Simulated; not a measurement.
# Bi2Te2Pb2S3: guest atoms put in, part 2 of 4

Aim: for Bi2Te2Pb2S3, relax the crystal and test it as a host for H.

DFT PBE+D3(BJ), scalar-relativistic, plane waves, PAW. Earlier steps stand in the parts before.

## 3. The relaxation

A COD entry behind a cell of this session may itself be a prediction, so a difference from it is no test against experiment.

input.yaml: that of step 2 with these lines changed.

```diff
@@ -18,3 +18,3 @@
 kpoints:
-  mp_grid: { grid: [6, 6, 1] }
+  mp_grid: { grid: [12, 12, 2] }
 hamiltonian:
@@ -23,3 +23,3 @@
 scf:
-  occupations: { method: gaussian, width: 0.1 }
+  occupations: { method: gaussian, width: 0.02 }
 output:
@@ -28 +28,10 @@
   eigenvalues: true
+  write_density: true
+  write_potential: true
+  elf: true
+  volumetric_format: npy
+relax:
+  adjacent_minimum: "off"
+  f_tol: 0.02
+  max_steps: 70
+  cell: { stress_tol: 0.1 }
```

The run is started by

```console
dft run input.yaml --threads 2 --pin off --max-ram 5120MiB --backend cpu --events-out ev --progress --plain --runs-dir out
```

Log:

```text
Warning: RAYON_NUM_THREADS=2 ignored (pool sized by the plan → 2); use --threads N
Engine: dft, x86_64-unknown-linux-gnu
Pseudopotentials: kind: paw
Pseudopotential: Bi, paw, valence charge 15, recommended cutoff 420 eV (normal), Bi.paw
Pseudopotential: Te, paw, valence charge 16, recommended cutoff 420 eV (normal), Te.paw
Pseudopotential: Pb, paw, valence charge 14, recommended cutoff 420 eV (normal), Pb.paw
Pseudopotential: S, paw, valence charge 6, recommended cutoff 420 eV (normal), S.paw
Functional definition: PBE
  parameter kappa = 0.804
  parameter beta = 0.06672455060314922
  exchange = pbe_x(kappa = kappa, mu = beta*pi^2/3)
  correlation = pbe_c(beta = beta)
Crystal: 9 atoms, lattice volume = 266.018 Å³
Basis set: ecut = 420 eV, 5175 PW (Γ), exchange–correlation on 60×60×240 points (8 copies of the dense FFT grid, shifted against one another)
Bands: 65, of which v1, the nominal top of the filled ones, is band 54 counted from 1 (53 counted from 0)
Symmetry: 12 space group operations
Space group: P-3m1 (ITA 164), of the structure as read, at distance tolerance 6.4e-5 Å
k-points: 38 of 288
Non-local potential: Bi, projectors of the file, l = 0: 2, l = 1: 2, l = 2: 2, l = 3: 2
Non-local potential: Te, projectors of the file, l = 0: 2, l = 1: 2, l = 2: 2, l = 3: 2
Non-local potential: Pb, projectors of the file, l = 0: 2, l = 1: 2, l = 2: 2, l = 3: 2
Non-local potential: S, projectors of the file, l = 0: 2, l = 1: 2, l = 2: 2
PAW form: soft (Blöchl's): semilocal exchange-correlation on the pseudo side does not see the compensation charge
PAW one-centre angular grid: Bi, 590 points (default); XC on 64 Gauss nodes
PAW one-centre angular grid: Te, 590 points (default); XC on 64 Gauss nodes
PAW one-centre angular grid: Pb, 590 points (default); XC on 64 Gauss nodes
PAW one-centre angular grid: S, 110 points (default); XC on 64 Gauss nodes
Initial density: superposition of atomic densities (neutral atoms: chi_scale 0, normalization atom), corrected by the library's trained network
Initial wavefunctions: pseudopotential atomic-orbital guess
Functional: x = pbe(κ = 0.804, μ = 0.2195149727645171), c = pbe(β = 0.06672455060314922)
SCF iter   1: F=—  HF=-65279.073822 eV  |F-HF|=—  |Δ(HF+E_count)|=         —  Δρ=1.12e-3  dr2=8.65e-3  ethr=1.77e-3  ⟨swp⟩=6.8  Hψ=10210  notcnv=0  defer=5
preconditioner: auto → Resta (q_TF=auto, 2.348 Å⁻¹)  ε∞=3.6  [insulator: Δε(μ)=0.380 eV  Ē_g=11.616 eV  σ=0.020 eV  W_gap=1.00  n_scr=66 (ndim 8)  ℏωp=18.8 eV  f_vac=0.010  D(μ)=0.00/eV (n_scr^D=0)  ε∞_Penn≈3.6]
SCF iter   2: F=—  HF=-65279.070787 eV  |F-HF|=—  |Δ(HF+E_count)|=   3.03e-3  Δρ=5.97e-4  dr2=1.24e-3  ethr=8.01e-6  ⟨swp⟩=2.3  Hψ=4981  notcnv=0  defer=151
SCF iter   3: F=—  HF=-65279.071040 eV  |F-HF|=—  |Δ(HF+E_count)|=   2.53e-4  Δρ=2.44e-4  dr2=2.97e-4  ethr=1.15e-6  ⟨swp⟩=2.0  Hψ=2882  notcnv=0  defer=151
SCF iter   4: F=—  HF=-65279.071136 eV  |F-HF|=—  |Δ(HF+E_count)|=   9.61e-5  Δρ=7.29e-5  dr2=1.55e-5  ethr=2.75e-7  ⟨swp⟩=2.0  Hψ=3008  notcnv=0  defer=151
SCF iter   5: F=—  HF=-65279.070884 eV  |F-HF|=—  |Δ(HF+E_count)|=   2.52e-4  Δρ=2.15e-5  dr2=1.89e-6  ethr=1.43e-8  ⟨swp⟩=2.1  Hψ=4320  notcnv=0  defer=151
SCF iter   6: F=—  HF=-65279.070886 eV  |F-HF|=—  |Δ(HF+E_count)|=   1.96e-6  Δρ=5.43e-6  dr2=1.85e-7  ethr=1.75e-9  ⟨swp⟩=2.0  Hψ=3182  notcnv=0  defer=151
SCF iter   7: F=-65279.070886 eV  HF=-65279.070886 eV  |F-HF|=2.44e-9  |Δ(HF+E_count)|=   1.57e-7  Δρ=1.39e-6  dr2=1.46e-8  ethr=9.26e-11  ⟨swp⟩=15.5  Hψ=20703  notcnv=0
SCF 1 converged in 7 iterations: F = -65279.070886 eV  dr2 = 1.46e-8
relax step   1: F+E_penalty+E_count = -65279.07088585 eV  Δ(F+E_penalty+E_count) = +0.000e0 eV  max|allowed force component| = 6.867e-2 eV/Å  Δτ_max = 0.0000 Å  P = -1.103 GPa  Ω = 266.018 Å³  (7 SCF iters, dr2 threshold 1.00e-7 eV, accepted)
Crystal: 9 atoms, lattice volume = 253.838 Å³
Basis set: ecut = 420 eV, 4897 PW (Γ), exchange–correlation on 60×60×240 points (8 copies of the dense FFT grid, shifted against one another)
Initial density: handed on by an earlier stage of this run
Initial wavefunctions: those handed on with the density
iter 1 solved again at ethr=8.91e-4 eV; its pass at ethr=3.10e-3 eV (dr2=9.63e-1 eV) is discarded
SCF iter   1: F=—  HF=-65279.156065 eV  |F-HF|=—  |Δ(HF+E_count)|=         —  Δρ=4.06e-3  dr2=9.64e-1  ethr=8.91e-4  ⟨swp⟩=1.7  Hψ=11434  notcnv=0
preconditioner: auto → Resta (q_TF=auto, 2.366 Å⁻¹)  ε∞=3.7  [insulator: Δε(μ)=0.338 eV  Ē_g=11.685 eV  σ=0.020 eV  W_gap=1.00  n_scr=66 (ndim 8)  ℏωp=19.2 eV  f_vac=0.005  D(μ)=0.00/eV (n_scr^D=0)  ε∞_Penn≈3.7]
SCF iter   2: F=—  HF=-65279.089161 eV  |F-HF|=—  |Δ(HF+E_count)|=   6.69e-2  Δρ=1.44e-3  dr2=2.44e-2  ethr=8.91e-4  ⟨swp⟩=3.0  Hψ=2991  notcnv=0
SCF iter   3: F=—  HF=-65279.087616 eV  |F-HF|=—  |Δ(HF+E_count)|=   1.54e-3  Δρ=6.79e-4  dr2=2.44e-3  ethr=2.26e-5  ⟨swp⟩=2.6  Hψ=3138  notcnv=0  defer=155
SCF iter   4: F=—  HF=-65279.087530 eV  |F-HF|=—  |Δ(HF+E_count)|=   8.58e-5  Δρ=1.33e-4  dr2=6.02e-5  ethr=2.26e-6  ⟨swp⟩=2.0  Hψ=2863  notcnv=0  defer=155
SCF iter   5: F=—  HF=-65279.087262 eV  |F-HF|=—  |Δ(HF+E_count)|=   2.68e-4  Δρ=2.87e-5  dr2=3.51e-6  ethr=5.58e-8  ⟨swp⟩=2.0  Hψ=3248  notcnv=0  defer=155
SCF iter   6: F=-65279.087265 eV  HF=-65279.087265 eV  |F-HF|=3.57e-8  |Δ(HF+E_count)|=   2.90e-6  Δρ=8.96e-6  dr2=3.59e-7  ethr=8.33e-10  ⟨swp⟩=16.6  Hψ=24382  notcnv=0
SCF 2 converged in 6 iterations: F = -65279.087265 eV  dr2 = 3.59e-7
relax step   2: F+E_penalty+E_count = -65279.08726497 eV  Δ(F+E_penalty+E_count) = -1.638e-2 eV  max|allowed force component| = 9.409e-2 eV/Å  Δτ_max = 0.0828 Å  P = +0.839 GPa  Ω = 253.838 Å³  energy of the carried Pulay correction = +1.690e-3 eV  (6 SCF iters, dr2 threshold 9.00e-7 eV, accepted)
Crystal: 9 atoms, lattice volume = 258.435 Å³
Basis set: ecut = 420 eV, 5017 PW (Γ), exchange–correlation on 60×60×240 points (8 copies of the dense FFT grid, shifted against one another)
iter 1 solved again at ethr=1.26e-4 eV; its pass at ethr=3.10e-3 eV (dr2=1.36e-1 eV) is discarded
SCF iter   1: F=—  HF=-65279.111321 eV  |F-HF|=—  |Δ(HF+E_count)|=         —  Δρ=1.36e-3  dr2=1.37e-1  ethr=1.26e-4  ⟨swp⟩=3.4  Hψ=11144  notcnv=0
preconditioner: auto → Resta (q_TF=auto, 2.359 Å⁻¹)  ε∞=3.6  [insulator: Δε(μ)=0.264 eV  Ē_g=11.711 eV  σ=0.020 eV  W_gap=1.00  n_scr=66 (ndim 8)  ℏωp=19.0 eV  f_vac=0.007  D(μ)=0.00/eV (n_scr^D=0)  ε∞_Penn≈3.6]
SCF iter   2: F=—  HF=-65279.101647 eV  |F-HF|=—  |Δ(HF+E_count)|=   9.67e-3  Δρ=5.22e-4  dr2=3.11e-3  ethr=1.26e-4  ⟨swp⟩=3.6  Hψ=3161  notcnv=0
SCF iter   3: F=—  HF=-65279.101421 eV  |F-HF|=—  |Δ(HF+E_count)|=   2.27e-4  Δρ=2.67e-4  dr2=4.17e-4  ethr=2.88e-6  ⟨swp⟩=1.3  Hψ=2504  notcnv=0
SCF iter   4: F=—  HF=-65279.101071 eV  |F-HF|=—  |Δ(HF+E_count)|=   3.49e-4  Δρ=5.50e-5  dr2=9.91e-6  ethr=3.86e-7  ⟨swp⟩=2.0  Hψ=3050  notcnv=0
SCF iter   5: F=—  HF=-65279.101078 eV  |F-HF|=—  |Δ(HF+E_count)|=   6.19e-6  Δρ=1.28e-5  dr2=9.27e-7  ethr=9.18e-9  ⟨swp⟩=2.0  Hψ=3460  notcnv=0
SCF iter   6: F=-65279.101078 eV  HF=-65279.101078 eV  |F-HF|=2.04e-8  |Δ(HF+E_count)|=   5.88e-7  Δρ=3.40e-6  dr2=5.09e-8  ethr=8.33e-10  ⟨swp⟩=14.4  Hψ=22280  notcnv=0
SCF 3 converged in 6 iterations: F = -65279.101078 eV  dr2 = 5.09e-8
relax step   3: F+E_penalty+E_count = -65279.10107822 eV  Δ(F+E_penalty+E_count) = -1.381e-2 eV  max|allowed force component| = 3.380e-2 eV/Å  Δτ_max = 0.0215 Å  P = +0.012 GPa  Ω = 258.435 Å³  energy of the carried Pulay correction = +1.043e-3 eV  (6 SCF iters, dr2 threshold 9.00e-7 eV, accepted)
Crystal: 9 atoms, lattice volume = 258.195 Å³
iter 1 solved again at ethr=2.29e-6 eV; its pass at ethr=3.10e-3 eV (dr2=2.47e-3 eV) is discarded
SCF iter   1: F=—  HF=-65279.102089 eV  |F-HF|=—  |Δ(HF+E_count)|=         —  Δρ=3.39e-4  dr2=2.51e-3  ethr=2.29e-6  ⟨swp⟩=2.8  Hψ=10851  notcnv=0
preconditioner: auto → Resta (q_TF=auto, 2.359 Å⁻¹)  ε∞=3.7  [insulator: Δε(μ)=0.291 eV  Ē_g=11.686 eV  σ=0.020 eV  W_gap=1.00  n_scr=66 (ndim 8)  ℏωp=19.1 eV  f_vac=0.006  D(μ)=0.00/eV (n_scr^D=0)  ε∞_Penn≈3.7]
SCF iter   2: F=—  HF=-65279.101899 eV  |F-HF|=—  |Δ(HF+E_count)|=   1.89e-4  Δρ=1.44e-4  dr2=8.18e-5  ethr=2.29e-6  ⟨swp⟩=1.4  Hψ=2542  notcnv=0
SCF iter   3: F=—  HF=-65279.101790 eV  |F-HF|=—  |Δ(HF+E_count)|=   1.09e-4  Δρ=6.21e-5  dr2=1.23e-5  ethr=7.57e-8  ⟨swp⟩=2.0  Hψ=2944  notcnv=0
SCF iter   4: F=—  HF=-65279.101539 eV  |F-HF|=—  |Δ(HF+E_count)|=   2.51e-4  Δρ=1.55e-5  dr2=6.15e-7  ethr=1.14e-8  ⟨swp⟩=2.0  Hψ=3211  notcnv=0
iter 5 did not close the SCF: its close was put off for the readings that it lacked (scf_convergence_deferred on its scf_iter line)
SCF iter   5: F=-65279.101540 eV  HF=-65279.101540 eV  |F-HF|=6.16e-9  |Δ(HF+E_count)|=   1.67e-7  Δρ=3.13e-6  dr2=2.67e-8  ethr=5.69e-10  ⟨swp⟩=2.0  Hψ=4362  notcnv=0
SCF iter   6: F=-65279.101540 eV  HF=-65279.101540 eV  |F-HF|=2.91e-10  |Δ(HF+E_count)|=   5.41e-9  Δρ=7.46e-7  dr2=2.49e-9  ethr=2.48e-11  ⟨swp⟩=9.9  Hψ=18825  notcnv=0
SCF 4 converged in 6 iterations: F = -65279.101540 eV  dr2 = 2.49e-9
relax step   4: F+E_penalty+E_count = -65279.10153954 eV  Δ(F+E_penalty+E_count) = -4.613e-4 eV  max|allowed force component| = 1.222e-2 eV/Å  Δτ_max = 0.0119 Å  P = -0.028 GPa  Ω = 258.195 Å³  energy of the carried Pulay correction = +1.076e-3 eV  (6 SCF iters, dr2 threshold 7.14e-8 eV, accepted)
Initial wavefunctions: pseudopotential atomic-orbital guess (no wavefunctions were taken with the density)
iter 1 solved again at ethr=4.56e-7 eV; its pass at ethr=3.10e-3 eV (dr2=4.92e-4 eV) is discarded
SCF iter   1: F=—  HF=-65279.100787 eV  |F-HF|=—  |Δ(HF+E_count)|=         —  Δρ=3.43e-5  dr2=5.58e-7  ethr=4.56e-7  ⟨swp⟩=3.6  Hψ=17525  notcnv=0
eigensolver tolerance schedule: the retry pair's looser diagonalisation over-reported the residual by 880.68 of it (diagonalisation noise at 0.15 of the residual, at the tolerance the schedule requests for it); recorded, not acted on — ethr = c·dr2/N_el stays at c = 1.0e-1
preconditioner: auto → Resta (q_TF=auto, 2.359 Å⁻¹)  ε∞=3.7  [insulator: Δε(μ)=0.287 eV  Ē_g=11.688 eV  σ=0.020 eV  W_gap=1.00  n_scr=66 (ndim 8)  ℏωp=19.1 eV  f_vac=0.007  D(μ)=0.00/eV (n_scr^D=0)  ε∞_Penn≈3.7]
SCF iter   2: F=—  HF=-65279.100449 eV  |F-HF|=—  |Δ(HF+E_count)|=   3.38e-4  Δρ=1.72e-5  dr2=1.29e-7  ethr=5.17e-10  ⟨swp⟩=3.0  Hψ=5006  notcnv=0
SCF iter   3: F=—  HF=-65279.100449 eV  |F-HF|=—  |Δ(HF+E_count)|=   1.44e-7  Δρ=2.47e-6  dr2=6.95e-9  ethr=1.19e-10  ⟨swp⟩=2.0  Hψ=4517  notcnv=0
SCF iter   4: F=—  HF=-65279.100449 eV  |F-HF|=—  |Δ(HF+E_count)|=   2.90e-9  Δρ=4.86e-7  dr2=1.52e-9  ethr=6.44e-12  ⟨swp⟩=2.0  Hψ=4522  notcnv=0
iter 5 did not close the SCF: its close was put off for the readings that it lacked (scf_convergence_deferred on its scf_iter line)
SCF iter   5: F=-65279.100449 eV  HF=-65279.100449 eV  |F-HF|=2.18e-11  |Δ(HF+E_count)|=    0.00e0  Δρ=9.53e-8  dr2=2.56e-11  ethr=1.41e-12  ⟨swp⟩=1.3  Hψ=2509  notcnv=0
SCF iter   6: F=-65279.100449 eV  HF=-65279.100449 eV  |F-HF|=0.00e0  |Δ(HF+E_count)|=  7.28e-12  Δρ=3.19e-8  dr2=4.92e-12  ethr=1.00e-12  ⟨swp⟩=6.0  Hψ=12365  notcnv=0
SCF 5 converged in 6 iterations: F = -65279.100449 eV  dr2 = 4.92e-12
relax step   5: F+E_penalty+E_count = -65279.10044908 eV  Δ(F+E_penalty+E_count) = +1.090e-3 eV  max|allowed force component| = 1.223e-2 eV/Å  Δτ_max = 0.0000 Å  P = -0.028 GPa  Ω = 258.195 Å³  stress off target by 5.51e-2 GPa  SCF on the basis re-selected at this cell (its energy is not comparable with the rows above)  (6 SCF iters)
basis re-selected at this cell: Δ(F+E_penalty+E_count) = +1.090e-3 eV, ΔP = +0.000 GPa vs the last step (what re-selecting the basis moved, of the pressure what is left beyond the Pulay correction that the steps carried, after the strain that the cell walked since its last selection, with what the two solves' SCF thresholds leave and, on support functions, any second-order correction that the steps lacked; it is no measure of the basis error at this ecutwfc). This SCF's stress stands 5.51e-2 GPa from its target on what of the cell is left free (relax.cell.stress_tol is 1.00e-1 GPa) and its largest allowed force component is 1.22e-2 eV/Å (relax.f_tol is 2.00e-2 eV/Å): within both
SCF converged after 6 iterations
Free energy (F): -65279.100449 eV
Harris-Foulkes:  -65279.100449 eV  (|F-HF|=0.00e0)
Internal energy: -65279.100449 eV  (E = F + TS)
E sigma→0 (E₀):  -65279.100449 eV
Fermi energy:    8.983705 eV
--- Per-component energies (eV) ---
  E_band       = -844.612612
  E_kinetic    = 1857.500082
  E_local      = -8590.936590  (includes V_loc(G=0)·N_el)
  E_nonlocal   = 1288.416218
  E_hartree    = 3817.029039
  E_xc         = -1286.876135
  E_vxc        = -1026.775690  (∫ρ·V_xc dr)
  E_paw        = -53256.952507  (= ΣΔE_a)
  E_vpaw       = -2006.873514  (= ΣTr[D̂ρ^β])
  E_aug_tail   = -0.001134  (compensation charges beyond the density's cutoff)
  E_ewald      = -9103.752858
  E_disp       = -3.526565  (pairwise vdW)
  E_smearing   = -0.000000  (= −TS)
  E_closure    = 0.000000  (closes the sum)
  Σ components = -65279.100449   (vs F -65279.100449, Δ=0.00e0)
--- Forces (eV/Å), atoms counted from 1 ---
  atom   1  Bi     0.00000000     0.00000000    -0.01223410
  atom   2  Bi    -0.00000000    -0.00000000     0.01223410
  atom   3  Te     0.00000000    -0.00000000    -0.00770467
  atom   4  Te    -0.00000000     0.00000000     0.00770467
  atom   5  Pb    -0.00000000     0.00000000    -0.00001987
  atom   6  Pb     0.00000000    -0.00000000     0.00001987
  atom   7  S      0.00000000     0.00000000    -0.00194408
  atom   8  S     -0.00000000    -0.00000000     0.00194408
  atom   9  S     -0.00000000    -0.00000000     0.00000000
  max |Σ_I F_I| component: 3.18e-18 eV/Å
--- Stress (GPa, compression-positive) ---
       -0.014106       0.000000      -0.000000
        0.000000      -0.014106       0.000000
       -0.000000       0.000000      -0.055103
  P = ⅓ Tr σ = -0.0278 GPa (-0.278 kbar)
--- Band table (eV; the first three rows and the last of 38) ---
  k-point 0: bands = ["-27.7138", "-27.7138", "-27.7114", "-27.7109", "-27.7088", "-27.7088", "-27.7022", "-27.7022", "-27.7012", "-27.7012", "-14.2871", "-14.2871", "-14.2871", "-14.2871", "-14.2780", "-14.2779", "-14.2707", "-14.2707", "-14.2707", "-14.2707", "-8.0140", "-8.0140", "-8.0054", "-8.0045", "-8.0003", "-8.0003", "-7.9907", "-7.9907", "-7.9689", "-7.9689", "-4.9552", "-4.8221", "-4.1849", "-3.2464", "-3.1699", "-0.3271", "0.0609", "1.1902", "2.1927", "6.2559", "6.5477", "6.5477", "6.5844", "6.5844", "6.7698", "6.8671", "6.8671", "7.5341", "7.7110", "7.7110", "7.8939", "7.9672", "7.9672", "8.8402", "9.1272", "10.1549", "10.1769", "10.1769", "10.6194", "10.6194", "10.9905", "11.6494", "11.6494", "12.5707", "13.0994"]
  k-point 1: bands = ["-27.7138", "-27.7138", "-27.7114", "-27.7109", "-27.7089", "-27.7089", "-27.7022", "-27.7022", "-27.7012", "-27.7012", "-14.2871", "-14.2871", "-14.2871", "-14.2871", "-14.2780", "-14.2779", "-14.2707", "-14.2707", "-14.2707", "-14.2707", "-8.0140", "-8.0140", "-8.0054", "-8.0045", "-8.0003", "-8.0003", "-7.9907", "-7.9907", "-7.9689", "-7.9689", "-4.9221", "-4.8700", "-4.1370", "-3.4255", "-3.0098", "-0.4856", "0.3235", "1.0240", "2.2459", "6.1755", "6.5465", "6.5465", "6.5862", "6.5862", "6.8657", "6.8657", "7.0443", "7.2008", "7.7212", "7.7212", "7.9549", "7.9549", "8.1948", "8.4603", "9.6091", "9.8025", "10.3160", "10.3160", "10.4274", "10.4274", "11.0702", "11.7468", "11.7468", "12.6293", "13.0444"]
  k-point 2: bands = ["-27.7138", "-27.7138", "-27.7112", "-27.7109", "-27.7089", "-27.7088", "-27.7021", "-27.7020", "-27.7012", "-27.7011", "-14.2876", "-14.2876", "-14.2858", "-14.2858", "-14.2772", "-14.2772", "-14.2716", "-14.2716", "-14.2708", "-14.2708", "-8.0190", "-8.0113", "-8.0047", "-8.0037", "-8.0011", "-7.9972", "-7.9923", "-7.9916", "-7.9714", "-7.9685", "-4.8968", "-4.7630", "-4.1319", "-3.2066", "-3.1256", "-0.3420", "0.0607", "1.1288", "2.0752", "5.9791", "6.2391", "6.4043", "6.4620", "6.4893", "6.7156", "6.8163", "6.8520", "7.0762", "7.4740", "7.6435", "7.9212", "8.0788", "8.1883", "8.4545", "9.6227", "10.0907", "10.2586", "10.3819", "10.6096", "10.7644", "11.3191", "11.7856", "11.7891", "12.6977", "12.8445"]
  k-point 37: bands = ["-27.7145", "-27.7127", "-27.7127", "-27.7089", "-27.7089", "-27.7087", "-27.7011", "-27.7005", "-27.7005", "-27.7002", "-14.2889", "-14.2889", "-14.2842", "-14.2842", "-14.2726", "-14.2726", "-14.2724", "-14.2724", "-14.2655", "-14.2655", "-8.0769", "-8.0379", "-8.0379", "-7.9923", "-7.9879", "-7.9879", "-7.9826", "-7.9713", "-7.9633", "-7.9633", "-3.3022", "-3.3022", "-3.1626", "-2.0425", "-2.0288", "-1.7532", "-1.7532", "0.5819", "0.5819", "4.1654", "4.1654", "4.2647", "4.7247", "4.8124", "4.8124", "5.4529", "5.4529", "5.6085", "7.0043", "7.0043", "7.3556", "7.4846", "7.5357", "7.5357", "10.7102", "10.7102", "11.1467", "11.3668", "11.5240", "11.5240", "12.6188", "12.8598", "12.8598", "13.1090", "13.1090"]
--- Relaxed structure (4 steps of the walk, 4 accepted, 1 SCFs on fresh bases) ---
  F+E_penalty+E_count = -65279.10044908 eV   max|allowed force component| = 1.223e-2 eV/Å   (the final SCF, on the basis selected at the relaxed cell)
  cell:  # Å, volume = 258.1951 Å³
    - [4.223930011326751, 1.360063481829072e-33, -6.843149231792176e-18]
    - [-2.1119650056633756, 3.6580306936164577, 3.4215746158960905e-18]
    - [-2.7230490701625824e-17, 5.412010573071794e-33, 16.710289259087123]
  atoms:
    - { symbol: Bi, position: [-5.399540528645455e-19, 5.784243338956111e-33, 0.19293667957052868] }
    - { symbol: Bi, position: [5.399540528645471e-19, -6.333016511669114e-33, 0.8070633204294714] }
    - { symbol: Te, position: [0.33333333333333337, 0.6666666666666667, 0.9149197788902128] }
    - { symbol: Te, position: [0.6666666666666667, 0.33333333333333337, 0.08508022110978718] }
    - { symbol: Pb, position: [0.33333333333333337, 0.6666666666666667, 0.6018640782566094] }
    - { symbol: Pb, position: [0.6666666666666667, 0.33333333333333337, 0.3981359217433908] }
    - { symbol: S, position: [0.33333333333333337, 0.6666666666666667, 0.29707083019485514] }
    - { symbol: S, position: [0.6666666666666667, 0.33333333333333337, 0.702929169805145] }
    - { symbol: S, position: [7.703719777548943e-34, 3.496479434866714e-34, 0.5] }
```

Wall time 2.9 min (2 threads of AMD EPYC 7R13 (Zen 3), shared host); peak memory 0.96 GiB.

Step by step:

```csv
step,E - E(step 1) (eV/cell),largest force component (eV/Å),pressure (GPa),volume (Å³)
1,0.0000,0.0687,-1.10,266.02
2,-0.0164,0.0941,0.84,253.84
3,-0.0302,0.0338,0.01,258.44
4,-0.0307,0.0122,-0.03,258.20
5,-0.0296,0.0122,-0.03,258.20
```

Step 1 is the start. Step 5 repeats the geometry before it on a plane-wave basis chosen anew for that cell, so its energy need not be comparable with the rows above.

|  | before | after | change |
| --- | --- | --- | --- |
| a (Å) | 4.258 | 4.224 | -0.8 % |
| b (Å) | 4.258 | 4.224 | -0.8 % |
| c (Å) | 16.943 | 16.710 | -1.4 % |
| volume (Å³/atom) | 29.56 | 28.69 | -2.9 % |
| shortest distance (Å) | 2.991 | 2.966 | -0.8 % |
| space group (0.01 Å) | P-3m1 | P-3m1 | same |

The run keeps the 12 symmetry operations of the start, so it could not have lowered the symmetry.

Density in a lattice plane of the grid's cell (edges 4.22 and 16.71 Å, at 0.333 of the third edge), which holds Te and Pb and S.

Values in e/Å³, 12 rows by 6 columns:
```
 0.20  0.35  0.20  0.06  0.03  0.06
 0.17  0.31  0.17  0.05  0.03  0.05
 0.13  0.10  0.13  0.44  0.86  0.45
 0.13  0.08  0.14  0.63  1.11  0.63
 0.14  0.27  0.14  0.04  0.03  0.04
 0.16  0.27  0.16  0.06  0.05  0.07
 0.14  0.06  0.14  1.75  6.90  1.80
 0.13  0.17  0.14  0.22  0.44  0.22
 0.13  0.23  0.13  0.04  0.02  0.04
 0.17  0.22  0.17  0.18  0.22  0.18
 0.20  0.06  0.20  2.15 16.45  2.40
 0.06  0.05  0.06  0.11  0.17  0.11
```
Columns run along the first of these edges and rows up along the second, over one cell in 6 and 12 even steps from the bottom left corner. Atoms in the plane (fractional): Te at (0.67, 0.09), Pb at (0.67, 0.40), S at (0.67, 0.70).

ELF in the same plane.

Values, 12 rows by 6 columns:
```
0.62 0.65 0.60 0.17 0.03 0.16
0.30 0.38 0.30 0.07 0.03 0.08
0.21 0.19 0.21 0.79 0.85 0.78
0.26 0.11 0.28 0.85 0.79 0.84
0.19 0.26 0.19 0.05 0.05 0.05
0.49 0.69 0.49 0.09 0.08 0.10
0.19 0.08 0.19 0.40 0.02 0.39
0.26 0.57 0.28 0.26 0.39 0.26
0.21 0.31 0.21 0.05 0.02 0.05
0.30 0.30 0.30 0.50 0.54 0.50
0.62 0.10 0.60 0.35 0.11 0.35
0.09 0.14 0.09 0.42 0.68 0.42
```
Columns run along the first of these edges and rows up along the second, over one cell in 6 and 12 even steps from the bottom left corner. Atoms in the plane (fractional): Te at (0.67, 0.09), Pb at (0.67, 0.40), S at (0.67, 0.70).

Both are smooth fields of the valence electrons: close to the nuclei they are not physical.

Maxima of ELF outside the ion cores: 0.86 in the shell around S, 0.8 Å from S; 0.71 beside Te, off the lines to its neighbours, 1.3 Å from Te.

## 4. Case: 1 H put on empty site 1 in one host cell

The empty site lies 2.82 Å from the nearest host atom; the cell of 1 host cell is widened for the start only if the site is tight.

The cell holds 2 Bi, 2 Te, 2 Pb, 3 S, 1 H: a = 4.224 Å, b = 4.224 Å, c = 16.710 Å, α = 90.00°, β = 90.00°, γ = 120.00°.

(Part 2 of 4 ends here.)
